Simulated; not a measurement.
# ScGa3: candidate structures, part 3 of 3

Which of 2 starting structures gives the lowest energy for ScGa3? Each is relaxed alike.

DFT PBE, scalar-relativistic, plane waves, PAW. The steps go on from the part before.

## Step 7: Full relaxation (candidate B)

input.yaml

```yaml
crystal:
  lattice:
    - [6.0329022365, 0.0, 0.0]
    - [-3.0164511182, 5.2246465953, 0.0]
    - [0.0, 0.0, 4.4651477061]
  atoms:
    - { symbol: Sc, position: [0.3333333333, 0.6666666667, 0.25] }
    - { symbol: Sc, position: [0.6666666667, 0.3333333333, 0.75] }
    - { symbol: Ga, position: [0.8403157627, 0.6806315254, 0.25] }
    - { symbol: Ga, position: [0.1596842373, 0.8403157627, 0.75] }
    - { symbol: Ga, position: [0.3193684746, 0.1596842373, 0.25] }
    - { symbol: Ga, position: [0.1596842373, 0.3193684746, 0.75] }
    - { symbol: Ga, position: [0.8403157627, 0.1596842373, 0.25] }
    - { symbol: Ga, position: [0.6806315254, 0.8403157627, 0.75] }
basis:
  ecutwfc: 420
kpoints:
  mp_grid: { grid: [6, 6, 8] }
hamiltonian:
  xc: pbe
scf:
  occupations: { method: gaussian, width: 0.1 }
output:
  forces: true
  stress: true
  eigenvalues: true
relax:
  adjacent_minimum: "off"
  f_tol: 0.01
  max_steps: 80
  cell: { stress_tol: 0.05 }
```

The run is started by

```console
dft run input.yaml --threads 1 --pin off --max-ram 2560MiB --backend cpu --events-out ev --progress --plain --runs-dir out
```

Output:

```text
Warning: RAYON_NUM_THREADS=1 ignored (pool sized by the plan → 1); use --threads N
[... 9 set-up lines as earlier in the session ...]
Crystal: 8 atoms, lattice volume = 140.740 Å³
Basis set: ecut = 420 eV, 2745 PW (Γ), exchange–correlation on 90×90×60 points (8 copies of the dense FFT grid, shifted against one another)
Bands: 60, of which v1, the nominal top of the filled ones, is band 50 counted from 1 (49 counted from 0)
[... 2 set-up lines as earlier in the session ...]
k-points: 35 of 288
[... 8 set-up lines as earlier in the session ...]
SCF iter   1: F=—  HF=-26973.261011 eV  |F-HF|=—  |Δ(HF+E_count)|=         —  Δρ=2.11e-3  dr2=1.23e-2  ethr=1.77e-3  ⟨swp⟩=6.0  Hψ=8378  notcnv=0
preconditioner: auto → Kerker (q_TF=auto, 2.577 Å⁻¹)  [metal: Δε(μ)=0.014 eV  Ē_g=15.756 eV  σ=0.100 eV  W_gap=0.08  n_scr=44 (ndim 8)  ℏωp=30.7 eV  f_vac=0.000  D(μ)=2.65/eV (n_scr^D=8)]
SCF iter   2: F=—  HF=-26973.260288 eV  |F-HF|=—  |Δ(HF+E_count)|=   7.23e-4  Δρ=1.36e-3  dr2=6.09e-3  ethr=1.23e-5  ⟨swp⟩=1.0  Hψ=2423  notcnv=0
SCF iter   3: F=—  HF=-26973.259532 eV  |F-HF|=—  |Δ(HF+E_count)|=   7.55e-4  Δρ=2.78e-4  dr2=1.40e-4  ethr=6.09e-6  ⟨swp⟩=2.0  Hψ=2365  notcnv=0
SCF iter   4: F=—  HF=-26973.259476 eV  |F-HF|=—  |Δ(HF+E_count)|=   5.68e-5  Δρ=1.95e-4  dr2=4.68e-5  ethr=1.40e-7  ⟨swp⟩=2.0  Hψ=3455  notcnv=0
SCF iter   5: F=—  HF=-26973.259463 eV  |F-HF|=—  |Δ(HF+E_count)|=   1.22e-5  Δρ=6.92e-5  dr2=7.88e-6  ethr=4.68e-8  ⟨swp⟩=2.0  Hψ=3456  notcnv=0
SCF iter   6: F=—  HF=-26973.259462 eV  |F-HF|=—  |Δ(HF+E_count)|=   1.09e-6  Δρ=1.76e-5  dr2=5.47e-7  ethr=7.88e-9  ⟨swp⟩=3.0  Hψ=3477  notcnv=0
SCF iter   7: F=-26973.259462 eV  HF=-26973.259462 eV  |F-HF|=6.55e-10  |Δ(HF+E_count)|=   7.47e-9  Δρ=3.36e-6  dr2=1.50e-8  ethr=1.00e-10  ⟨swp⟩=8.2  Hψ=8381  notcnv=0
SCF 1 converged in 7 iterations: F = -26973.259462 eV  dr2 = 1.50e-8
relax step   1: F+E_penalty+E_count = -26973.25946229 eV  Δ(F+E_penalty+E_count) = +0.000e0 eV  max|allowed force component| = 2.852e-1 eV/Å  Δτ_max = 0.0000 Å  P = +0.297 GPa  Ω = 140.740 Å³  (7 SCF iters, dr2 threshold 1.00e-7 eV, accepted)
Crystal: 8 atoms, lattice volume = 142.584 Å³
Basis set: ecut = 420 eV, 2793 PW (Γ), exchange–correlation on 90×90×60 points (8 copies of the dense FFT grid, shifted against one another)
[... 2 set-up lines as earlier in the session ...]
iter 1 solved again at ethr=6.33e-5 eV; its pass at ethr=3.10e-3 eV (dr2=6.33e-2 eV) is discarded
SCF iter   1: F=—  HF=-26973.281126 eV  |F-HF|=—  |Δ(HF+E_count)|=         —  Δρ=5.63e-3  dr2=6.49e-2  ethr=6.33e-5  ⟨swp⟩=1.0  Hψ=9402  notcnv=0
preconditioner: auto → Kerker (q_TF=auto, 2.572 Å⁻¹)  [metal: Δε(μ)=0.064 eV  Ē_g=15.796 eV  σ=0.100 eV  W_gap=0.33  n_scr=44 (ndim 8)  ℏωp=30.5 eV  f_vac=0.000  D(μ)=2.62/eV (n_scr^D=8)]
SCF iter   2: F=—  HF=-26973.274719 eV  |F-HF|=—  |Δ(HF+E_count)|=   6.41e-3  Δρ=3.16e-3  dr2=2.54e-2  ethr=6.33e-5  ⟨swp⟩=1.7  Hψ=2147  notcnv=0
SCF iter   3: F=—  HF=-26973.270907 eV  |F-HF|=—  |Δ(HF+E_count)|=   3.81e-3  Δρ=8.26e-4  dr2=1.52e-3  ethr=2.54e-5  ⟨swp⟩=2.7  Hψ=3344  notcnv=0
SCF iter   4: F=—  HF=-26973.270271 eV  |F-HF|=—  |Δ(HF+E_count)|=   6.36e-4  Δρ=4.34e-4  dr2=2.79e-4  ethr=1.52e-6  ⟨swp⟩=2.0  Hψ=3573  notcnv=0
SCF iter   5: F=—  HF=-26973.270115 eV  |F-HF|=—  |Δ(HF+E_count)|=   1.56e-4  Δρ=1.17e-4  dr2=3.00e-5  ethr=2.79e-7  ⟨swp⟩=2.0  Hψ=3571  notcnv=0
SCF iter   6: F=—  HF=-26973.270111 eV  |F-HF|=—  |Δ(HF+E_count)|=   4.79e-6  Δρ=2.24e-5  dr2=1.06e-6  ethr=3.00e-8  ⟨swp⟩=2.7  Hψ=3507  notcnv=0
SCF iter   7: F=-26973.270110 eV  HF=-26973.270110 eV  |F-HF|=2.61e-8  |Δ(HF+E_count)|=   9.37e-8  Δρ=5.89e-6  dr2=6.45e-8  ethr=8.00e-10  ⟨swp⟩=6.4  Hψ=8719  notcnv=0
SCF 2 converged in 7 iterations: F = -26973.270110 eV  dr2 = 6.45e-8
relax step   2: F+E_penalty+E_count = -26973.27011041 eV  Δ(F+E_penalty+E_count) = -1.065e-2 eV  max|allowed force component| = 2.304e-1 eV/Å  Δτ_max = 0.0610 Å  P = -0.636 GPa  Ω = 142.584 Å³  energy of the carried Pulay correction = -5.663e-4 eV  (7 SCF iters, dr2 threshold 8.00e-7 eV, accepted)
Crystal: 8 atoms, lattice volume = 141.362 Å³
iter 1 solved again at ethr=1.62e-5 eV; its pass at ethr=3.10e-3 eV (dr2=1.62e-2 eV) is discarded
SCF iter   1: F=—  HF=-26973.300052 eV  |F-HF|=—  |Δ(HF+E_count)|=         —  Δρ=2.67e-3  dr2=1.58e-2  ethr=1.62e-5  ⟨swp⟩=1.0  Hψ=8744  notcnv=0
preconditioner: auto → Kerker (q_TF=auto, 2.575 Å⁻¹)  [metal: Δε(μ)=0.066 eV  Ē_g=15.697 eV  σ=0.100 eV  W_gap=0.33  n_scr=44 (ndim 8)  ℏωp=30.6 eV  f_vac=0.000  D(μ)=2.54/eV (n_scr^D=8)]
SCF iter   2: F=—  HF=-26973.298476 eV  |F-HF|=—  |Δ(HF+E_count)|=   1.58e-3  Δρ=1.49e-3  dr2=6.01e-3  ethr=1.58e-5  ⟨swp⟩=1.7  Hψ=2148  notcnv=0
SCF iter   3: F=—  HF=-26973.297548 eV  |F-HF|=—  |Δ(HF+E_count)|=   9.29e-4  Δρ=3.90e-4  dr2=3.62e-4  ethr=6.01e-6  ⟨swp⟩=2.2  Hψ=2690  notcnv=0
SCF iter   4: F=—  HF=-26973.297373 eV  |F-HF|=—  |Δ(HF+E_count)|=   1.74e-4  Δρ=1.90e-4  dr2=5.92e-5  ethr=3.62e-7  ⟨swp⟩=2.0  Hψ=3575  notcnv=0
SCF iter   5: F=—  HF=-26973.297353 eV  |F-HF|=—  |Δ(HF+E_count)|=   2.08e-5  Δρ=5.68e-5  dr2=6.39e-6  ethr=5.92e-8  ⟨swp⟩=2.0  Hψ=3570  notcnv=0
SCF iter   6: F=-26973.297352 eV  HF=-26973.297352 eV  |F-HF|=1.26e-7  |Δ(HF+E_count)|=   9.91e-7  Δρ=1.13e-5  dr2=2.64e-7  ethr=8.00e-10  ⟨swp⟩=3.6  Hψ=8810  notcnv=0
SCF 3 converged in 6 iterations: F = -26973.297352 eV  dr2 = 2.64e-7
relax step   3: F+E_penalty+E_count = -26973.29735151 eV  Δ(F+E_penalty+E_count) = -2.724e-2 eV  max|allowed force component| = 9.863e-3 eV/Å  Δτ_max = 0.0278 Å  P = -0.129 GPa  Ω = 141.362 Å³  energy of the carried Pulay correction = -1.917e-4 eV  (6 SCF iters, dr2 threshold 8.00e-7 eV, accepted)
Crystal: 8 atoms, lattice volume = 141.216 Å³
iter 1 solved again at ethr=2.43e-8 eV; its pass at ethr=3.10e-3 eV (dr2=2.43e-5 eV) is discarded
SCF iter   1: F=—  HF=-26973.297712 eV  |F-HF|=—  |Δ(HF+E_count)|=         —  Δρ=1.57e-4  dr2=2.68e-5  ethr=2.43e-8  ⟨swp⟩=2.6  Hψ=8760  notcnv=0
preconditioner: auto → Kerker (q_TF=auto, 2.576 Å⁻¹)  [metal: Δε(μ)=0.050 eV  Ē_g=15.736 eV  σ=0.100 eV  W_gap=0.27  n_scr=44 (ndim 8)  ℏωp=30.6 eV  f_vac=0.000  D(μ)=2.47/eV (n_scr^D=8)]
SCF iter   2: F=—  HF=-26973.297675 eV  |F-HF|=—  |Δ(HF+E_count)|=   3.68e-5  Δρ=9.11e-5  dr2=1.12e-5  ethr=2.43e-8  ⟨swp⟩=1.0  Hψ=2100  notcnv=0
SCF iter   3: F=—  HF=-26973.297674 eV  |F-HF|=—  |Δ(HF+E_count)|=   1.75e-6  Δρ=3.15e-5  dr2=1.19e-6  ethr=1.12e-8  ⟨swp⟩=2.0  Hψ=3565  notcnv=0
SCF iter   4: F=—  HF=-26973.297672 eV  |F-HF|=—  |Δ(HF+E_count)|=   1.17e-6  Δρ=1.26e-5  dr2=2.08e-7  ethr=1.19e-9  ⟨swp⟩=2.0  Hψ=3548  notcnv=0
iter 5 did not close the SCF: its close was put off for the readings that it lacked (scf_convergence_deferred on its scf_iter line)
SCF iter   5: F=-26973.297672 eV  HF=-26973.297672 eV  |F-HF|=1.93e-8  |Δ(HF+E_count)|=   2.21e-8  Δρ=3.28e-6  dr2=1.37e-8  ethr=2.08e-10  ⟨swp⟩=2.4  Hψ=3670  notcnv=0
SCF iter   6: F=-26973.297672 eV  HF=-26973.297672 eV  |F-HF|=7.64e-11  |Δ(HF+E_count)|=   5.73e-9  Δρ=7.91e-7  dr2=6.35e-10  ethr=1.37e-11  ⟨swp⟩=1.1  Hψ=5855  notcnv=0
SCF 4 converged in 6 iterations: F = -26973.297672 eV  dr2 = 6.35e-10
relax step   4: F+E_penalty+E_count = -26973.29767246 eV  Δ(F+E_penalty+E_count) = -3.209e-4 eV  max|allowed force component| = 5.163e-3 eV/Å  Δτ_max = 0.0012 Å  P = -0.035 GPa  Ω = 141.216 Å³  energy of the carried Pulay correction = -1.469e-4 eV  (6 SCF iters, dr2 threshold 2.02e-7 eV, accepted)
Crystal: 8 atoms, lattice volume = 141.160 Å³
iter 1 solved again at ethr=4.24e-9 eV; its pass at ethr=3.10e-3 eV (dr2=4.24e-6 eV) is discarded
SCF iter   1: F=—  HF=-26973.297744 eV  |F-HF|=—  |Δ(HF+E_count)|=         —  Δρ=7.37e-5  dr2=4.26e-6  ethr=4.24e-9  ⟨swp⟩=2.0  Hψ=8495  notcnv=0
preconditioner: auto → Kerker (q_TF=auto, 2.576 Å⁻¹)  [metal: Δε(μ)=0.053 eV  Ē_g=15.738 eV  σ=0.100 eV  W_gap=0.29  n_scr=44 (ndim 8)  ℏωp=30.6 eV  f_vac=0.000  D(μ)=2.47/eV (n_scr^D=8)]
SCF iter   2: F=—  HF=-26973.297713 eV  |F-HF|=—  |Δ(HF+E_count)|=   3.13e-5  Δρ=4.09e-5  dr2=1.75e-6  ethr=4.24e-9  ⟨swp⟩=1.0  Hψ=2100  notcnv=0
SCF iter   3: F=—  HF=-26973.297713 eV  |F-HF|=—  |Δ(HF+E_count)|=   9.36e-8  Δρ=1.03e-5  dr2=1.60e-7  ethr=1.75e-9  ⟨swp⟩=2.1  Hψ=3372  notcnv=0
SCF iter   4: F=—  HF=-26973.297713 eV  |F-HF|=—  |Δ(HF+E_count)|=   1.26e-7  Δρ=5.35e-6  dr2=4.95e-8  ethr=1.60e-10  ⟨swp⟩=2.0  Hψ=3360  notcnv=0
iter 5 did not close the SCF: its close was put off for the readings that it lacked (scf_convergence_deferred on its scf_iter line)
SCF iter   5: F=-26973.297713 eV  HF=-26973.297713 eV  |F-HF|=2.54e-9  |Δ(HF+E_count)|=   9.58e-9  Δρ=1.23e-6  dr2=2.74e-9  ethr=4.95e-11  ⟨swp⟩=2.0  Hψ=2479  notcnv=0
SCF iter   6: F=-26973.297713 eV  HF=-26973.297713 eV  |F-HF|=4.73e-11  |Δ(HF+E_count)|=  7.57e-10  Δρ=2.96e-7  dr2=1.24e-10  ethr=2.74e-12  ⟨swp⟩=2.0  Hψ=7369  notcnv=0
SCF 5 converged in 6 iterations: F = -26973.297713 eV  dr2 = 1.24e-10
relax step   5: F+E_penalty+E_count = -26973.29771282 eV  Δ(F+E_penalty+E_count) = -4.037e-5 eV  max|allowed force component| = 8.704e-5 eV/Å  Δτ_max = 0.0008 Å  P = +0.001 GPa  Ω = 141.160 Å³  energy of the carried Pulay correction = -1.295e-4 eV  (6 SCF iters, dr2 threshold 8.77e-9 eV, accepted)
Basis set: ecut = 420 eV, 2745 PW (Γ), exchange–correlation on 90×90×64 points (8 copies of the dense FFT grid, shifted against one another)
[... 1 set-up line as earlier in the session ...]
iter 1 solved again at ethr=1.24e-8 eV; its pass at ethr=3.10e-3 eV (dr2=1.24e-5 eV) is discarded
SCF iter   1: F=—  HF=-26973.297473 eV  |F-HF|=—  |Δ(HF+E_count)|=         —  Δρ=2.90e-4  dr2=2.45e-6  ethr=1.24e-8  ⟨swp⟩=3.2  Hψ=13022  notcnv=0
SCF iter   2: F=—  HF=-26973.297743 eV  |F-HF|=—  |Δ(HF+E_count)|=   2.70e-4  Δρ=1.47e-4  dr2=6.40e-7  ethr=2.45e-9  ⟨swp⟩=1.0  Hψ=2100  notcnv=0
SCF iter   3: F=—  HF=-26973.297858 eV  |F-HF|=—  |Δ(HF+E_count)|=   1.15e-4  Δρ=2.79e-6  dr2=4.14e-9  ethr=6.40e-10  ⟨swp⟩=1.5  Hψ=2371  notcnv=0
SCF iter   4: F=—  HF=-26973.297858 eV  |F-HF|=—  |Δ(HF+E_count)|=   1.00e-9  Δρ=5.40e-7  dr2=1.93e-10  ethr=4.14e-12  ⟨swp⟩=2.0  Hψ=3575  notcnv=0
iter 5 did not close the SCF: its close was put off for the readings that it lacked (scf_convergence_deferred on its scf_iter line)
SCF iter   5: F=-26973.297858 eV  HF=-26973.297858 eV  |F-HF|=1.09e-11  |Δ(HF+E_count)|=  1.82e-10  Δρ=1.47e-7  dr2=1.65e-11  ethr=1.00e-12  ⟨swp⟩=1.0  Hψ=2100  notcnv=0
iter 6 did not close the SCF: its close was put off for the readings that it lacked (scf_convergence_deferred on its scf_iter line)
SCF iter   6: F=-26973.297858 eV  HF=-26973.297858 eV  |F-HF|=3.64e-12  |Δ(HF+E_count)|=  2.18e-11  Δρ=4.26e-8  dr2=1.84e-12  ethr=1.00e-12  ⟨swp⟩=1.0  Hψ=2100  notcnv=0
iter 7 did not close the SCF: its close was put off for the readings that it lacked (scf_convergence_deferred on its scf_iter line)
SCF iter   7: F=-26973.297858 eV  HF=-26973.297858 eV  |F-HF|=7.28e-12  |Δ(HF+E_count)|=    0.00e0  Δρ=7.44e-9  dr2=1.65e-13  ethr=1.00e-12  ⟨swp⟩=1.0  Hψ=2100  notcnv=0
iter 8 did not close the SCF: its close was put off for the readings that it lacked (scf_convergence_deferred on its scf_iter line)
SCF iter   8: F=-26973.297858 eV  HF=-26973.297858 eV  |F-HF|=7.28e-12  |Δ(HF+E_count)|=  7.28e-12  Δρ=2.61e-9  dr2=2.02e-14  ethr=1.00e-12  ⟨swp⟩=1.0  Hψ=2100  notcnv=0
SCF iter   9: F=-26973.297858 eV  HF=-26973.297858 eV  |F-HF|=1.46e-11  |Δ(HF+E_count)|=    0.00e0  Δρ=5.38e-10  dr2=3.70e-16  ethr=1.00e-12  ⟨swp⟩=1.0  Hψ=4340  notcnv=0
SCF 6 converged in 9 iterations: F = -26973.297858 eV  dr2 = 3.70e-16
relax step   6: F+E_penalty+E_count = -26973.29785790 eV  Δ(F+E_penalty+E_count) = -1.451e-4 eV  max|allowed force component| = 9.956e-5 eV/Å  Δτ_max = 0.0000 Å  P = +0.001 GPa  Ω = 141.160 Å³  stress off target by 1.38e-3 GPa  SCF on the basis re-selected at this cell (its energy is not comparable with the rows above)  (9 SCF iters)
basis re-selected at this cell: Δ(F+E_penalty+E_count) = -1.451e-4 eV, ΔP = -0.000 GPa vs the last step (what re-selecting the basis moved, of the pressure what is left beyond the Pulay correction that the steps carried, after the strain that the cell walked since its last selection, with what the two solves' SCF thresholds leave and, on support functions, any second-order correction that the steps lacked; it is no measure of the basis error at this ecutwfc). The dense FFT grid was sized anew with the basis: this SCF ran on 45×45×32 points, the steps before it on 45×45×30, so part of this shift can come from that change (see relax.cell in the input reference). This SCF's stress stands 1.38e-3 GPa from its target on what of the cell is left free (relax.cell.stress_tol is 5.00e-2 GPa) and its largest allowed force component is 9.96e-5 eV/Å (relax.f_tol is 1.00e-2 eV/Å): within both
SCF converged after 9 iterations
Free energy (F): -26973.297858 eV
Harris-Foulkes:  -26973.297858 eV  (|F-HF|=1.46e-11)
Internal energy: -26973.285529 eV  (E = F + TS)
E sigma→0 (E₀):  -26973.291694 eV
Entropy (-TS):   -0.012329 eV (-1.541 meV/atom)
Fermi energy:    11.545892 eV
--- Per-component energies (eV) ---
  E_band       = -376.004568
  E_kinetic    = 1220.585232
  E_local      = -12016.256172  (includes V_loc(G=0)·N_el)
  E_nonlocal   = 2702.755858
  E_hartree    = 5504.466038
  E_xc         = -629.208303
  E_vxc        = -613.840099  (∫ρ·V_xc dr)
  E_paw        = -13831.332327  (= ΣΔE_a)
  E_vpaw       = -2678.180830  (= ΣTr[D̂ρ^β])
  E_aug_tail   = -0.000634  (compensation charges beyond the density's cutoff)
  E_ewald      = -9924.295221
  E_smearing   = -0.012329  (= −TS)
  E_closure    = -0.000000  (closes the sum)
  Σ components = -26973.297858   (vs F -26973.297858, Δ=0.00e0)
--- Forces (eV/Å), atoms counted from 1 ---
  atom   1  Sc    -0.00000000     0.00000000    -0.00000000
  atom   2  Sc     0.00000000    -0.00000000     0.00000000
  atom   3  Ga    -0.00000000    -0.00009956    -0.00000000
  atom   4  Ga     0.00008622    -0.00004978     0.00000000
  atom   5  Ga     0.00008622     0.00004978     0.00000000
  atom   6  Ga     0.00000000     0.00009956     0.00000000
  atom   7  Ga    -0.00008622     0.00004978    -0.00000000
  atom   8  Ga    -0.00008622    -0.00004978    -0.00000000
  max |Σ_I F_I| component: 6.95e-18 eV/Å
--- Stress (GPa, compression-positive) ---
        0.000978       0.000000      -0.000000
        0.000000       0.000978      -0.000000
       -0.000000      -0.000000       0.001383
  P = ⅓ Tr σ = 0.0011 GPa (0.011 kbar)
--- Band table (eV; the first three rows and the last of 35) ---
  k-point 0: bands = ["-38.1740", "-38.1714", "-16.8490", "-16.8409", "-16.8409", "-16.8339", "-16.8222", "-16.8222", "-3.5338", "-3.5229", "-3.5085", "-3.5085", "-3.4436", "-3.4392", "-3.4195", "-3.4195", "-3.3958", "-3.3958", "-3.3880", "-3.3692", "-3.3692", "-3.2769", "-3.2768", "-3.2768", "-3.2442", "-3.2442", "-3.2328", "-3.2209", "-3.2209", "-3.2081", "-3.2081", "-3.1613", "-3.1613", "-3.1359", "-3.1221", "-3.1221", "-3.1022", "-3.0470", "0.5019", "4.9925", "4.9925", "6.5995", "6.9664", "7.1114", "7.1114", "8.3132", "10.0436", "11.1820", "11.1820", "11.5667", "11.5667", "12.3317", "12.3317", "12.9918", "13.4054", "13.4054", "13.8793", "13.8793", "14.2535", "14.7164"]
  k-point 1: bands = ["-38.1739", "-38.1714", "-16.8498", "-16.8401", "-16.8401", "-16.8358", "-16.8228", "-16.8228", "-3.5394", "-3.5172", "-3.5026", "-3.5026", "-3.4401", "-3.4401", "-3.4296", "-3.4261", "-3.3906", "-3.3906", "-3.3831", "-3.3741", "-3.3741", "-3.3122", "-3.2548", "-3.2548", "-3.2449", "-3.2449", "-3.2298", "-3.2298", "-3.2152", "-3.2000", "-3.2000", "-3.1862", "-3.1862", "-3.1360", "-3.1032", "-3.1007", "-3.1007", "-3.0616", "0.6234", "5.0952", "5.0952", "5.9376", "7.0956", "7.1687", "7.1687", "8.3545", "10.3596", "10.3596", "10.8265", "11.0975", "11.0975", "12.7858", "12.7858", "13.0401", "13.6752", "13.6752", "14.0104", "14.0104", "14.1564", "14.8382"]
  k-point 2: bands = ["-38.1735", "-38.1716", "-16.8515", "-16.8409", "-16.8377", "-16.8377", "-16.8244", "-16.8244", "-3.5414", "-3.5017", "-3.4874", "-3.4874", "-3.4641", "-3.4641", "-3.4199", "-3.3930", "-3.3930", "-3.3896", "-3.3884", "-3.3884", "-3.3714", "-3.3518", "-3.2542", "-3.2542", "-3.2468", "-3.2468", "-3.2175", "-3.2175", "-3.2077", "-3.2077", "-3.2061", "-3.1780", "-3.1780", "-3.1413", "-3.1059", "-3.0978", "-3.0805", "-3.0805", "0.9880", "4.7030", "5.4018", "5.4018", "7.2923", "7.2923", "7.4645", "8.5830", "9.2423", "9.2423", "10.2644", "10.2644", "11.8876", "13.1259", "13.1259", "13.1654", "13.8504", "13.8504", "13.9001", "14.2184", "14.2184", "14.7511"]
  k-point 34: bands = ["-38.1724", "-38.1724", "-16.8566", "-16.8566", "-16.8317", "-16.8317", "-16.8258", "-16.8258", "-3.4705", "-3.4705", "-3.4557", "-3.4557", "-3.4551", "-3.4551", "-3.4048", "-3.4048", "-3.3889", "-3.3889", "-3.3508", "-3.3508", "-3.2871", "-3.2871", "-3.2830", "-3.2830", "-3.2712", "-3.2712", "-3.2327", "-3.2327", "-3.2194", "-3.2194", "-3.2130", "-3.2130", "-3.1876", "-3.1876", "-3.1360", "-3.1360", "-3.1055", "-3.1055", "3.2631", "3.2631", "4.7504", "4.7504", "5.3432", "5.3432", "9.3928", "9.3928", "10.0633", "10.0633", "10.5326", "10.5326", "12.6799", "12.6799", "12.8883", "12.8883", "13.3644", "13.3644", "13.7974", "13.7974", "14.9042", "14.9042"]
--- Relaxed structure (5 steps of the walk, 5 accepted, 1 SCFs on fresh bases) ---
  F+E_penalty+E_count = -26973.29785790 eV   max|allowed force component| = 9.956e-5 eV/Å   (the final SCF, on the basis selected at the relaxed cell)
  cell:  # Å, volume = 141.1599 Å³
    - [6.017960827010548, -2.8796170019660535e-11, -2.9319845149016227e-30]
    - [-3.0089804134803364, 5.211706955185142, 5.307360628390014e-19]
    - [4.133106967222454e-34, 4.535837726598564e-19, 4.500719447061776]
  atoms:
    - { symbol: Sc, position: [0.3333333333333332, 0.6666666666666665, 0.24999999999999997] }
    - { symbol: Sc, position: [0.6666666666666669, 0.3333333333333332, 0.7499999999999999] }
    - { symbol: Ga, position: [0.8436811771970398, 0.6873623543940799, 0.24999999999999997] }
    - { symbol: Ga, position: [0.1563188228029601, 0.84368117719704, 0.7499999999999999] }
    - { symbol: Ga, position: [0.31263764560591994, 0.15631882280295992, 0.24999999999999997] }
    - { symbol: Ga, position: [0.15631882280295994, 0.31263764560591983, 0.7499999999999999] }
    - { symbol: Ga, position: [0.84368117719704, 0.15631882280295994, 0.24999999999999997] }
    - { symbol: Ga, position: [0.6873623543940801, 0.8436811771970396, 0.7499999999999999] }
```

Wall time 1.8 min (1 thread of Intel Xeon Platinum 8259CL at 2.50GHz (Skylake/Cascade Lake), shared host); peak memory 0.61 GiB.

Step by step:

```
step  E - E(step 1) (eV/cell)  largest force component (eV/Å)  pressure (GPa)  volume (Å³)
   1                   0.0000                          0.2852            0.30       140.74
   2                  -0.0106                          0.2304           -0.64       142.58
   3                  -0.0379                          0.0099           -0.13       141.36
   4                  -0.0382                          0.0052           -0.03       141.22
   5                  -0.0383                          0.0001            0.00       141.16
   6                  -0.0384                          0.0001            0.00       141.16
```

Step 1 is the start. Step 6 repeats the geometry before it on a plane-wave basis chosen anew for that cell, so its energy need not be comparable with the rows above.

|  | before | after | change |
| --- | --- | --- | --- |
| a (Å) | 6.033 | 6.018 | -0.2 % |
| b (Å) | 6.033 | 6.018 | -0.2 % |
| c (Å) | 4.465 | 4.501 | +0.8 % |
| volume (Å³/atom) | 17.59 | 17.64 | +0.3 % |
| shortest distance (Å) | 2.787 | 2.778 | -0.3 % |
| space group (0.01 Å) | P6_3/mmc | P6_3/mmc | same |

Forces and stress were held to the start's 24 operations: a distortion of lower symmetry was not tested.

## Step 8: Ranking

What follows sums up all 3 parts.

Formation energies count from the elements, computed with the same settings in runs not shown here.

```
candidate                                                 start  space group at the end  atoms  volume (Å³/atom)  energy above the lowest (meV/atom)  gap on the mesh (eV)  formation energy (eV/atom)
        A  structure reported for this formula (Pm-3m, No. 221)                   Pm-3m      4             17.47                                 0.0                  0.00                      -0.495
        B                Ni3Sn (D0_19) type (P6_3/mmc, No. 194)                P6_3/mmc      8             17.64                                51.1                  0.00                      -0.444
```

What this shows: The lowest is A, in Pm-3m; B follows 51 meV/atom higher. Other structures, not tried here, may lie lower. With -0.49 eV/atom the lowest lies under the elements, which doesn't yet make it stable against other compounds of them.
